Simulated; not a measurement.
# C2H3BClF: a spread of methods and bases

How do the results and run time of C2H3BClF respond when the settings are drawn wide?

Computed with an electronic-structure code, Gaussian basis. Level: the settings change from run to run.

## (1) The geometry

An earlier PBE0-D4 in a triple-zeta def2 set relaxation fixed the geometry.

SMILES `FB1CC1Cl`, 8 atoms, charge 0, spin multiplicity 1.

Atoms are counted from 1 here; the program's logs count them from 0.

Bond lengths: F1–B2 1.304 Å, B2–C3 1.512 Å, B2–C4 1.519 Å, C3–C4 1.571 Å, C3–H6 1.086 Å, C3–H7 1.089 Å, C4–Cl5 1.760 Å, C4–H8 1.084 Å. Angles: F1–B2–C3 148.6°, F1–B2–C4 147.8°, C3–B2–C4 62.4°, B2–C3–C4 59.0°, B2–C3–H6 124.6°, B2–C3–H7 118.0°, C4–C3–H6 114.2°, C4–C3–H7 117.2°, H6–C3–H7 112.8°, B2–C4–C3 58.6°, B2–C4–Cl5 120.2°, B2–C4–H8 123.3°, C3–C4–Cl5 118.6°, C3–C4–H8 114.4°, Cl5–C4–H8 111.4°.

Coordinates:

| atom | x (Å) | y (Å) | z (Å) |
| --- | --- | --- | --- |
| F1 | -1.7811 | -0.6996 | 1.2904 |
| B2 | -0.7262 | -0.4201 | 0.5769 |
| C3 | 0.7061 | 0.0628 | 0.5246 |
| C4 | -0.1521 | -0.0700 | -0.7846 |
| Cl5 | -0.6635 | 1.3976 | -1.6098 |
| H6 | 1.5762 | -0.5859 | 0.5536 |
| H7 | 0.9193 | 1.0698 | 0.8790 |
| H8 | 0.2134 | -0.8117 | -1.4858 |

## (2) CAM-B3LYP/def2-TZVP

Set apart from the defaults: a point charge of 1.00 e beside it, D3(BJ) dispersion.

The input, in.yaml:

```yaml
crystal:
  periodic: [false, false, false]
  atoms:
    - {symbol: F, position_ang: [-1.781113, -0.699583, 1.290432]}
    - {symbol: B, position_ang: [-0.726152, -0.420052, 0.576950]}
    - {symbol: C, position_ang: [0.706106, 0.062801, 0.524634]}
    - {symbol: C, position_ang: [-0.152087, -0.070047, -0.784642]}
    - {symbol: Cl, position_ang: [-0.663505, 1.397553, -1.609829]}
    - {symbol: H, position_ang: [1.576204, -0.585856, 0.553616]}
    - {symbol: H, position_ang: [0.919346, 1.069753, 0.878982]}
    - {symbol: H, position_ang: [0.213402, -0.811668, -1.485843]}
basis:
  gaussian: {orbitals: def2-TZVP, point_charges: [{charge: 1.00, position_ang: [6.185, -0.423, 0.215]}]}
hamiltonian: {xc: {name: CAM-B3LYP}, dispersion: d3bj}
```

Command:

```
$ dft run in.yaml --threads 2 --pin off --events-out ev --progress --plain --max-ram 4352MiB
```

What it wrote:

```text
Functional definition: CAM-B3LYP
  name "CAM-B3LYP"
  cite "Yanai, Tew & Handy, Chem. Phys. Lett. 393, 51 (2004) doi:10.1016/j.cplett.2004.06.011"
  cite "Iikura, Tsuneda, Yanai & Hirao, J. Chem. Phys. 115, 3540 (2001) doi:10.1063/1.1383587"
  cite "Becke, Phys. Rev. A 38, 3098 (1988) doi:10.1103/PhysRevA.38.3098"
  cite "Lee, Yang & Parr, Phys. Rev. B 37, 785 (1988) doi:10.1103/PhysRevB.37.785"
  cite "Vosko, Wilk & Nusair, Can. J. Phys. 58, 1200 (1980) doi:10.1139/p80-159"
  parameter alpha = 0.19
  parameter beta = 0.46
  parameter omega = 0.33/bohr
  parameter ac = 0.81
  # Exact exchange under (alpha + beta erf(omega r))/r, Becke's under what is left of 1/r.
  exchange = (1 - alpha - beta)*b88_x + beta*b88_x_sr(omega) + alpha*exact_x + beta*exact_x_lr(omega)
  correlation = (1 - ac)*vwn5_c + ac*lyp_c
1080 factors; their error is unknown
263 factors; integrals over basis functions are off by at most 1.1e-5 eV
mean field evaluation 1: about -18033.8948 eV, gradient 5.1e1 eV
mean field evaluation 2: about -18034.1967 eV, gradient 4.9e1 eV
mean field evaluation 4: about -18039.2602 eV, gradient 1.8e0 eV
mean field evaluation 8: about -18039.2853 eV, gradient 6.7e-2 eV
mean field evaluation 16: about -18039.2853 eV, gradient 6.9e-5 eV
mean field -18039.28531675 eV, -662.9315079238 hartree, gradient 6.9e-5 eV, S^2 0.000000; 0 other end points of the search recorded, 0 dependent functions left out
reference -18039.28544022 eV, -662.9315124614 hartree; 23, 23 occupied and 156, 156 virtual orbitals, 1080 factors
Total energy: -18039.40770225 eV, -662.9360055080 hartree
```

Wall time 3.5 s (2 threads of Arm Neoverse V1, shared host).

## (3) BHLYP/aug-cc-pVTZ

Options: atoms shaken by 0.03 Å, a point charge of 0.50 e beside it, the search for lower states set to off.

The input, in.yaml:

```yaml
crystal:
  periodic: [false, false, false]
  atoms:
    - {symbol: F, position_ang: [-1.817954, -0.718956, 1.284073]}
    - {symbol: B, position_ang: [-0.702758, -0.390134, 0.532004]}
    - {symbol: C, position_ang: [0.697018, 0.021426, 0.490180]}
    - {symbol: C, position_ang: [-0.213052, -0.062689, -0.786040]}
    - {symbol: Cl, position_ang: [-0.631062, 1.387006, -1.556991]}
    - {symbol: H, position_ang: [1.582261, -0.587183, 0.586859]}
    - {symbol: H, position_ang: [0.900256, 1.064101, 0.873016]}
    - {symbol: H, position_ang: [0.195463, -0.818701, -1.507455]}
basis:
  gaussian: {orbitals: aug-cc-pVTZ, point_charges: [{charge: 0.50, position_ang: [5.526, -0.201, 0.752]}]}
hamiltonian: {xc: {name: BHLYP}}
scf: {lower_state_search: off}
```

Launched as before.

What it wrote, shortened:

```text
Functional definition: BHLYP
  name "BHLYP"
  cite "Becke, J. Chem. Phys. 98, 1372 (1993) doi:10.1063/1.464304"
  cite "Becke, Phys. Rev. A 38, 3098 (1988) doi:10.1103/PhysRevA.38.3098"
  cite "Lee, Yang & Parr, Phys. Rev. B 37, 785 (1988) doi:10.1103/PhysRevB.37.785"
[...]
1529 factors; their error is unknown
[...]
mean field -18038.16956573 eV, -662.8905048303 hartree, gradient 2.7e-6 eV, S^2 0.000000; 0 other end points of the search recorded, 0 dependent functions left out
reference -18038.16976454 eV, -662.8905121363 hartree; 23, 23 occupied and 280, 280 virtual orbitals, 1529 factors
Total energy: -18038.16976454 eV, -662.8905121363 hartree
Checks for a lower state left out: stability, starts, cluster_reference, orbital_swaps, neighbouring_geometries, increment
```

It took 4.8 s on 2 threads of Arm Neoverse V1, shared host; peak memory 0.67 GiB.

## (4) CAM-B3LYP/x2c-TZVPPall

Options: high accuracy.

The input, in.yaml:

```yaml
crystal:
  periodic: [false, false, false]
  atoms:
    - {symbol: F, position_ang: [-1.781113, -0.699583, 1.290432]}
    - {symbol: B, position_ang: [-0.726152, -0.420052, 0.576950]}
    - {symbol: C, position_ang: [0.706106, 0.062801, 0.524634]}
    - {symbol: C, position_ang: [-0.152087, -0.070047, -0.784642]}
    - {symbol: Cl, position_ang: [-0.663505, 1.397553, -1.609829]}
    - {symbol: H, position_ang: [1.576204, -0.585856, 0.553616]}
    - {symbol: H, position_ang: [0.919346, 1.069753, 0.878982]}
    - {symbol: H, position_ang: [0.213402, -0.811668, -1.485843]}
basis:
  gaussian: {orbitals: x2c-TZVPPall}
hamiltonian: {xc: {name: CAM-B3LYP}}
accuracy: high
output: {forces: true}
```

Same command.

What it wrote, shortened:

```text
Functional definition: CAM-B3LYP
  name "CAM-B3LYP"
  cite "Yanai, Tew & Handy, Chem. Phys. Lett. 393, 51 (2004) doi:10.1016/j.cplett.2004.06.011"
  cite "Iikura, Tsuneda, Yanai & Hirao, J. Chem. Phys. 115, 3540 (2001) doi:10.1063/1.1383587"
  cite "Becke, Phys. Rev. A 38, 3098 (1988) doi:10.1103/PhysRevA.38.3098"
  cite "Lee, Yang & Parr, Phys. Rev. B 37, 785 (1988) doi:10.1103/PhysRevB.37.785"
  cite "Vosko, Wilk & Nusair, Can. J. Phys. 58, 1200 (1980) doi:10.1139/p80-159"
[...]
  # Exact exchange under (alpha + beta erf(omega r))/r, Becke's under what is left of 1/r.
[...]
3491 factors; integrals over basis functions are off by at most 4.7e-9 eV
487 factors; integrals over basis functions are off by at most 2.5e-9 eV
[...]
mean field -18081.54254883 eV, -664.4844325596 hartree, gradient 6.8e-8 eV, S^2 0.000000; 0 other end points of the search recorded, 0 dependent functions left out
[...]
reference -18081.54256855 eV, -664.4844332843 hartree; 23, 23 occupied and 185, 185 virtual orbitals, 3491 factors
Total energy: -18081.54256855 eV, -664.4844332843 hartree
Relativity: scalar
Atom 0 at    -1.781113    -0.699583     1.290432 Å, force     0.004704    -0.005694    -0.004792 eV/Å
Atom 1 at    -0.726152    -0.420052     0.576950 Å, force     0.150440     0.044813    -0.104902 eV/Å
Atom 2 at     0.706106     0.062801     0.524634 Å, force     0.034290     0.012383     0.061942 eV/Å
Atom 3 at    -0.152087    -0.070047    -0.784642 Å, force     0.018482    -0.209298     0.062462 eV/Å
Atom 4 at    -0.663505     1.397553    -1.609829 Å, force    -0.041674     0.122632    -0.070770 eV/Å
Atom 5 at     1.576204    -0.585856     0.553616 Å, force    -0.096953     0.053434     0.011900 eV/Å
Atom 6 at     0.919346     1.069753     0.878982 Å, force    -0.021741    -0.097546    -0.046429 eV/Å
Atom 7 at     0.213402    -0.811668    -1.485843 Å, force    -0.047549     0.079276     0.090589 eV/Å
Dipole moment:     0.301471    -0.238267     0.100998 e Å
```

Run time: 27 s. Hardware: 2 threads of Arm Neoverse V1, shared host; peak memory 1.3 GiB.

Largest force 0.219 eV/Å, dipole 1.91 D.

## (5) CAM-B3LYP/6-31++G**

Set apart from the defaults: D4 dispersion.

Edit in.yaml of step 4 so:

```diff
@@ -12,5 +12,4 @@
 basis:
-  gaussian: {orbitals: x2c-TZVPPall}
-hamiltonian: {xc: {name: CAM-B3LYP}}
-accuracy: high
+  gaussian: {orbitals: "6-31++G**"}
+hamiltonian: {xc: {name: CAM-B3LYP}, dispersion: d4}
 output: {forces: true}
```

Same command.

What it wrote, shortened:

```text
Functional definition: CAM-B3LYP
  name "CAM-B3LYP"
  cite "Yanai, Tew & Handy, Chem. Phys. Lett. 393, 51 (2004) doi:10.1016/j.cplett.2004.06.011"
  cite "Iikura, Tsuneda, Yanai & Hirao, J. Chem. Phys. 115, 3540 (2001) doi:10.1063/1.1383587"
  cite "Becke, Phys. Rev. A 38, 3098 (1988) doi:10.1103/PhysRevA.38.3098"
  cite "Lee, Yang & Parr, Phys. Rev. B 37, 785 (1988) doi:10.1103/PhysRevB.37.785"
  cite "Vosko, Wilk & Nusair, Can. J. Phys. 58, 1200 (1980) doi:10.1139/p80-159"
[...]
  # Exact exchange under (alpha + beta erf(omega r))/r, Becke's under what is left of 1/r.
[...]
1020 factors; integrals over basis functions are off by at most 1.0e-3 eV
326 factors; integrals over basis functions are off by at most 1.6e-5 eV
[...]
mean field -18036.51730536 eV, -662.8297853814 hartree, gradient 3.9e-5 eV, S^2 0.000000; 0 other end points of the search recorded, 0 dependent functions left out
[...]
reference -18036.51745637 eV, -662.8297909311 hartree; 23, 23 occupied and 94, 94 virtual orbitals, 1020 factors
Total energy: -18036.64910772 eV, -662.8346290289 hartree
Atom 0 at    -1.781113    -0.699583     1.290432 Å, force    -0.357385    -0.096247     0.232771 eV/Å
Atom 1 at    -0.726152    -0.420052     0.576950 Å, force     0.230277    -0.004551    -0.117253 eV/Å
Atom 2 at     0.706106     0.062801     0.524634 Å, force     0.100971     0.019752     0.068126 eV/Å
Atom 3 at    -0.152087    -0.070047    -0.784642 Å, force     0.059629    -0.242939     0.044177 eV/Å
Atom 4 at    -0.663505     1.397553    -1.609829 Å, force    -0.110147     0.340773    -0.224250 eV/Å
Atom 5 at     1.576204    -0.585856     0.553616 Å, force     0.050038    -0.035640     0.012946 eV/Å
Atom 6 at     0.919346     1.069753     0.878982 Å, force     0.018721     0.054479     0.014162 eV/Å
Atom 7 at     0.213402    -0.811668    -1.485843 Å, force     0.007896    -0.035628    -0.030678 eV/Å
Dipole moment:     0.324903    -0.264049     0.121714 e Å
```

Wall time 3.3 s (2 threads of Arm Neoverse V1, shared host).

Largest force 0.437 eV/Å, dipole 2.09 D.

## (6) PBE0-DH/cc-pVDZ

This run has atoms shaken by 0.08 Å.

The input, in.yaml:

```yaml
crystal:
  periodic: [false, false, false]
  atoms:
    - {symbol: F, position_ang: [-1.747809, -0.690230, 1.201131]}
    - {symbol: B, position_ang: [-0.647846, -0.588751, 0.620204]}
    - {symbol: C, position_ang: [0.740696, -0.048540, 0.396044]}
    - {symbol: C, position_ang: [-0.130306, 0.132642, -0.717918]}
    - {symbol: Cl, position_ang: [-0.670908, 1.446228, -1.560987]}
    - {symbol: H, position_ang: [1.528712, -0.547285, 0.548328]}
    - {symbol: H, position_ang: [1.100185, 1.156506, 0.944331]}
    - {symbol: H, position_ang: [0.190217, -0.749906, -1.477315]}
basis:
  gaussian: {orbitals: cc-pVDZ}
hamiltonian: {xc: {name: PBE0-DH}}
output: {forces: true}
```

The command is unchanged.

What it wrote, shortened:

```text
Functional definition: PBE0-DH
  name "PBE0-DH"
  cite "Brémond & Adamo, J. Chem. Phys. 135, 024106 (2011) doi:10.1063/1.3604569"
  cite "Perdew, Burke & Ernzerhof, Phys. Rev. Lett. 77, 3865 (1996) doi:10.1103/PhysRevLett.77.3865"
[...]
850 factors; integrals over basis functions are off by at most 1.0e-3 eV
[...]
mean field -18022.09993542 eV, -662.2999568086 hartree, gradient 5.0e-6 eV, S^2 0.000000; 0 other end points of the search recorded, 0 dependent functions left out
9 core orbitals not correlated: weight in the atoms' cores, before any rotation towards them, 1.000 or more for the frozen orbitals, at most 0.000 for the correlated occupied ones
reference -18022.09995044 eV, -662.2999573605 hartree; 14, 14 occupied and 66, 66 virtual orbitals, 850 factors
second order -22.57477053 eV of doubles, -0.00000000 eV of singles
[...]
Total energy: -18024.92179676 eV, -662.4036582999 hartree
Atom 0 at    -1.747809    -0.690230     1.201131 Å, force    -3.038114    -1.183458     2.299478 eV/Å
Atom 1 at    -0.647846    -0.588751     0.620204 Å, force     2.196407     3.431122    -3.552511 eV/Å
Atom 2 at     0.740696    -0.048540     0.396044 Å, force    -2.568879     8.520204     4.949866 eV/Å
Atom 3 at    -0.130306     0.132642    -0.717918 Å, force    -0.735768    -7.118461    -2.769739 eV/Å
Atom 4 at    -0.670908     1.446228    -1.560987 Å, force    -0.500181     2.568556    -0.896993 eV/Å
Atom 5 at     1.528712    -0.547285     0.548328 Å, force     7.129921    -4.301735    -0.186555 eV/Å
Atom 6 at     1.100185     1.156506     0.944331 Å, force    -1.603791    -3.747270    -1.051620 eV/Å
Atom 7 at     0.190217    -0.749906    -1.477315 Å, force    -0.879596     1.831042     1.208073 eV/Å
Dipole moment:     0.249793    -0.332367     0.184033 e Å
```

Run time: 5.5 s. Hardware: 2 threads of Arm Neoverse V1, shared host.

Largest force 10.183 eV/Å, dipole 2.18 D.

(Part 1 of 2 ends here.)
